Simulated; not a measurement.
# SrGaSnH: response to strain

SrGaSnH is deformed so: zz strain of +2 %. What stress and forces result, by LAPW, PAW and all-electron datasets made for the crystal?

Method: DFT LDA, scalar-relativistic.

## Step 1: Starting point

The structure is trigonal, space group P3m1 (No. 156). Conventional cell: a = 4.483 Å, b = 4.483 Å, c = 5.191 Å, α = 90.00°, β = 90.00°, γ = 120.00°. Sr (site symmetry 3m) is surrounded by 3 H at 2.61 Å. Around Ga (site symmetry 3m) lie 1 H at 1.74 Å. Sn (site symmetry 3m) has 3 Ga at 2.70 Å in its first shell of neighbours. H (site symmetry 3m) is surrounded by 1 Ga at 1.74 Å and 3 Sr at 2.61 Å.

Structure file:

```
CELL_PARAMETERS angstrom
4.48290 0.00000 0.00000
-2.24145 3.88231 0.00000
0.00000 0.00000 5.19120
ATOMIC_POSITIONS crystal
Sr 0.00000 0.00000 0.00000
Ga 0.66667 0.33333 0.60060
Sn 0.33333 0.66667 0.45210
H 0.66667 0.33333 0.93660
```

Atoms are numbered in the order of the input: Sr1, Ga2, Sn3, H4.

## Step 2: The deformed structure

Space group P3m1 before, P3m1 after.

## Step 3: All-electron LAPW

Contents of input.yaml:

```yaml
crystal:
  lattice:
    - [4.4829020427, 0.0, 0.0]
    - [-2.2414510213, 3.8823070516, 0.0]
    - [0.0, 0.0, 5.295024]
  atoms:
    - { symbol: Sr, position: [0.0, 0.0, 0.0] }
    - { symbol: Ga, position: [0.6666666667, 0.3333333333, 0.6006] }
    - { symbol: Sn, position: [0.3333333333, 0.6666666667, 0.4521] }
    - { symbol: H, position: [0.6666666667, 0.3333333333, 0.9366] }
kpoints:
  mp_grid: { grid: [7, 7, 5] }
  band_path:
    path:
      - [0.0, 0.0, 0.0]
      - [0.5, 0.0, 0.0]
      - [0.3333333333, 0.3333333333, 0.0]
      - [0.0, 0.0, 0.0]
      - [0.0, 0.0, 0.5]
      - [0.5, 0.0, 0.5]
      - [0.3333333333, 0.3333333333, 0.5]
      - [0.0, 0.0, 0.5]
      - [0.5, 0.0, 0.5]
    npoints: 5
scf:
  occupations: { method: fermi_dirac, width: 0.03 }
hamiltonian:
  xc: lda
  pseudopotentials: { kind: all_electron, lapw: { basis_error: 0.001 } }
output:
  forces: true
  stress: true
  eigenvalues: true
```

Started as:

```sh
dft run input.yaml --threads 1 --pin off --max-ram 4096MiB --backend cpu --events-out ev --progress --plain --runs-dir out
```

What it wrote (excerpt; [...] marks lines left out):

```text
[...]
Pseudopotentials: kind: all_electron
Pseudopotential: Sr, LAPW, valence charge 28, Koelling and Harmon's equation, gaussian nucleus
Pseudopotential: Ga, LAPW, valence charge 21, Koelling and Harmon's equation, gaussian nucleus
Pseudopotential: Sn, LAPW, valence charge 22, Koelling and Harmon's equation, gaussian nucleus
Pseudopotential: H, LAPW, valence charge 1, Koelling and Harmon's equation, gaussian nucleus
Functional definition: SPW92
[...]
Crystal: 4 atoms, lattice volume = 92.155 Å³
Basis set: ecut = 344.8601063070778 eV, 1349 PW (Γ), exchange–correlation at level 2
Bands: 44, of which v1, the nominal top of the filled ones, is band 36 counted from 1 (35 counted from 0)
Symmetry: 6 space group operations
Space group: P3m1 (ITA 156), of the structure as read, at distance tolerance 4.5e-5 Å
k-points: 32 of 245 (time reversal used)
[...]
SCF iter   1: F=—  HF=-307206.210515 eV  |F-HF|=—  |Δ(HF+E_count)|=         —  Δρ=2.96e-2  dr2=1.04e0  ethr=1.44e-3  ⟨swp⟩=2.1  Hψ=8735  notcnv=0
[...]
the basis was enlarged: its passes take 128.4 KiB over the memory plan, 1 of 1 planned eigensolver slots
[...]
SCF iter   9: F=-307205.765864 eV  HF=-307205.765865 eV  |F-HF|=1.50e-8  |Δ(HF+E_count)|=   2.50e-9  Δρ=4.15e-6  dr2=2.16e-8  ethr=5.08e-10  ⟨swp⟩=3.0  Hψ=3941  notcnv=0
[...]
NSCF: frozen V_eff on 41 k-points
SCF converged after 9 iterations
Free energy (F): -307205.765864 eV
[...]
E sigma→0 (E₀):  -307205.765854 eV
Entropy (-TS):   -0.000020 eV (-0.005 meV/atom)
Fermi energy:    9.915666 eV
[...]
--- Forces (eV/Å), atoms counted from 1 ---
  atom   1  Sr    -0.00000000    -0.00000000    -0.07379740
  atom   2  Ga    -0.00000000     0.00000000     0.10199355
  atom   3  Sn     0.00000000    -0.00000000     0.15635027
  atom   4  H      0.00000000     0.00000000    -0.18456841
[...]
--- Stress (GPa, compression-positive) ---
       -4.293739      -0.000000       0.000000
       -0.000000      -4.293739      -0.000000
        0.000000      -0.000000      -4.785303
  P = ⅓ Tr σ = -4.4576 GPa (-44.576 kbar)
--- Band table (eV; the first three rows and the last of 32) ---
[...]
```

Run time: 2 min. Hardware: 1 thread of Arm Neoverse V1, shared host; peak memory 0.49 GiB.

Read from it: pressure -4.46 GPa; gap 0.21 eV, direct at A; largest force 0.185 eV/Å.

## Step 4: Frozen-core PAW

Contents of input.yaml:

```yaml
crystal:
  lattice:
    - [4.4829020427, 0.0, 0.0]
    - [-2.2414510213, 3.8823070516, 0.0]
    - [0.0, 0.0, 5.295024]
  atoms:
    - { symbol: Sr, position: [0.0, 0.0, 0.0] }
    - { symbol: Ga, position: [0.6666666667, 0.3333333333, 0.6006] }
    - { symbol: Sn, position: [0.3333333333, 0.6666666667, 0.4521] }
    - { symbol: H, position: [0.6666666667, 0.3333333333, 0.9366] }
kpoints:
  mp_grid: { grid: [7, 7, 5] }
scf:
  occupations: { method: fermi_dirac, width: 0.03 }
hamiltonian:
  xc: lda
  pseudopotentials: { kind: paw }
output:
  forces: true
  stress: true
  eigenvalues: true
  efg: { contact_densities: true }
```

Started as:

```sh
dft run input.yaml --threads 1 --pin off --max-ram 4096MiB --backend cpu --events-out ev --progress --plain --runs-dir out
```

What it wrote (excerpt; [...] marks lines left out):

```text
Sr, Sn: output.efg is read without spin–orbit coupling, which moves field gradients at and beside such atoms by some per cent and up to a factor of two; PAW files take it under magnetization.noncollinear and magnetization.spin_orbit
[...]
Pseudopotentials: kind: paw
Pseudopotential: Sr, paw, valence charge 10, recommended cutoff 420 eV (normal)
Pseudopotential: Ga, paw, valence charge 13, recommended cutoff 420 eV (normal)
Pseudopotential: Sn, paw, valence charge 14, recommended cutoff 420 eV (normal)
Pseudopotential: H, paw, valence charge 1, recommended cutoff 420 eV (normal)
[... 1 set-up line as earlier in the session ...]
[...]
Crystal: 4 atoms, lattice volume = 92.155 Å³
Basis set: ecut = 420 eV, 1835 PW (Γ)
Bands: 23, of which v1, the nominal top of the filled ones, is band 19 counted from 1 (18 counted from 0)
[... 1 set-up line as earlier in the session ...]
[...]
--- Stress (GPa, compression-positive) ---
       -4.300667      -0.000000      -0.000000
       -0.000000      -4.300667      -0.000000
        0.000000      -0.000000      -4.792704
  P = ⅓ Tr σ = -4.4647 GPa (-44.647 kbar)
--- PAW observables at the nuclei: V_zz in 10²¹ V/m², potentials from the cell's mean, atoms counted from 1 ---
  atom   1  Sr V_zz =    +2.596245   η = 0.0000   by run symmetry: allowed
            electrostatic potential = -5508.430810 V   contact ρ = 399265.360676 e/Å³
  atom   2  Ga V_zz =    +4.210061   η = 0.0000   by run symmetry: allowed
            electrostatic potential = -4131.140882 V   contact ρ = 186475.953492 e/Å³
  atom   3  Sn V_zz =    -9.272950   η = 0.0000   by run symmetry: allowed
            electrostatic potential = -8170.959525 V   contact ρ = 1231443.810434 e/Å³
  atom   4  H  V_zz =    +0.290088   η = 0.0000   by run symmetry: allowed
            electrostatic potential = -42.705204 V   contact ρ = 2.545510 e/Å³
--- Band table (eV; the first three rows and the last of 32) ---
[... band rows left out ...]
[...]
```

Run time: 11 s. Hardware: 1 thread of Arm Neoverse V1, shared host; peak memory 0.4 GiB.

This run gives: pressure -4.46 GPa; gap on the k mesh 0.41 eV (an odd mesh misses the zone boundary); largest force 0.186 eV/Å; Vzz Sr1 2.60 (η = 0.00), Ga2 4.21 (η = 0.00), Sn3 -9.27 (η = 0.00), H4 0.29 (η = 0.00) (10²¹ V/m²).

## Step 5: Datasets made for this crystal

input.yaml, as its differences from that of step 4:

```diff
@@ -16,3 +16,3 @@
   xc: lda
-  pseudopotentials: { kind: paw }
+  pseudopotentials: { kind: all_electron, datasets: crystal }
 output:
```

Started as:

```sh
dft run input.yaml --threads 1 --pin off --max-ram 4096MiB --backend cpu --events-out ev --progress --plain --runs-dir out
```

What it wrote (excerpt; [...] marks lines left out):

```text
[...]
Sr, Sn: output.efg is read without spin–orbit coupling, which moves field gradients at and beside such atoms by some per cent and up to a factor of two; PAW files take it under magnetization.noncollinear and magnetization.spin_orbit
[...]
[... 1 set-up line as earlier in the session ...]
Pseudopotential: Sr, paw, valence charge 10, recommended cutoff 340 eV (normal), Koelling and Harmon's equation, gaussian nucleus
Pseudopotential: Ga, paw, valence charge 13, recommended cutoff 340 eV (normal), Koelling and Harmon's equation, gaussian nucleus
Pseudopotential: Sn, paw, valence charge 14, recommended cutoff 340 eV (normal), Koelling and Harmon's equation, gaussian nucleus
Pseudopotential: H, paw, valence charge 1, recommended cutoff 340 eV (normal), Koelling and Harmon's equation, gaussian nucleus
[... 1 set-up line as earlier in the session ...]
[...]
Crystal: 4 atoms, lattice volume = 92.155 Å³
[...]
--- Stress (GPa, compression-positive) ---
       -4.294299      -0.000000       0.000000
       -0.000000      -4.294299      -0.000000
        0.000000      -0.000000      -4.785579
  P = ⅓ Tr σ = -4.4581 GPa (-44.581 kbar)
--- PAW observables at the nuclei: V_zz in 10²¹ V/m², potentials from the cell's mean, atoms counted from 1 ---
  atom   1  Sr V_zz =    +2.574137   η = 0.0000   by run symmetry: allowed
            electrostatic potential = -5504.355764 V   contact ρ = 399327.601415 e/Å³
  atom   2  Ga V_zz =    +4.223226   η = 0.0000   by run symmetry: allowed
            electrostatic potential = -4127.726421 V   contact ρ = 186542.536794 e/Å³
  atom   3  Sn V_zz =    -9.233158   η = -0.0000   by run symmetry: allowed
            electrostatic potential = -8166.963870 V   contact ρ = 1231326.362899 e/Å³
  atom   4  H  V_zz =    +0.289399   η = 0.0000   by run symmetry: allowed
            electrostatic potential = -42.718451 V   contact ρ = 2.550191 e/Å³
--- Band table (eV; the first three rows and the last of 32) ---
[... band rows left out ...]
[...]
```

Wall time 29 s (1 thread of Arm Neoverse V1, shared host); peak memory 0.77 GiB.

In short: pressure -4.46 GPa; gap on the k mesh 0.41 eV (an odd mesh misses the zone boundary); largest force 0.184 eV/Å; Vzz Sr1 2.57 (η = 0.00), Ga2 4.22 (η = 0.00), Sn3 -9.23 (η = 0.00), H4 0.29 (η = 0.00) (10²¹ V/m²).

## Step 6: Stress and forces compared

Stress (GPa, compression positive):

```csv
method,xx,yy,zz,yz,xz,xy
LAPW,-4.29,-4.29,-4.79,0.00,0.00,0.00
PAW,-4.30,-4.30,-4.79,0.00,0.00,0.00
crystal datasets,-4.29,-4.29,-4.79,0.00,0.00,0.00
```

Forces (eV/Å):

```csv
atom,LAPW x,LAPW y,LAPW z,PAW x,PAW y,PAW z,crystal datasets x,crystal datasets y,crystal datasets z
Sr1,0.000,0.000,-0.074,0.000,0.000,-0.073,0.000,0.000,-0.074
Ga2,0.000,0.000,0.102,0.000,0.000,0.102,0.000,0.000,0.101
Sn3,0.000,0.000,0.156,0.000,0.000,0.157,0.000,0.000,0.156
H4,0.000,0.000,-0.185,0.000,0.000,-0.186,0.000,0.000,-0.184
```

```
          method  pressure (GPa)  gap on the k mesh (eV)  largest force (eV/Å)  Vzz Sr1 (10²¹ V/m²)  Vzz Ga2 (10²¹ V/m²)  Vzz Sn3 (10²¹ V/m²)  SCF cycles, by the record's count
            LAPW           -4.46                    0.41                 0.185                    –                    –                    –                                  9
             PAW           -4.46                    0.41                 0.186                 2.60                 4.21                -9.27                                  7
crystal datasets           -4.46                    0.41                 0.184                 2.57                 4.22                -9.23                                  8
```

## Step 7: Results

```
                                 quantity                                              value
                                 pressure  LAPW -4.46, PAW -4.46, crystal datasets -4.46 GPa
largest shear or deviatoric stress (LAPW)                                           0.33 GPa
```

The largest part of the stress beyond the pressure is 0.33 GPa in size, in the zz component; the atoms are carried along and not relaxed. No run of the undeformed cell stands beside it, so pressure and stress hold what the given cell had before the change, as far as its symmetry allows. PAW: stress within 0.01 GPa of LAPW, forces within 2 meV/Å. Crystal datasets: stress within 0.01 GPa of LAPW, forces within 1 meV/Å.
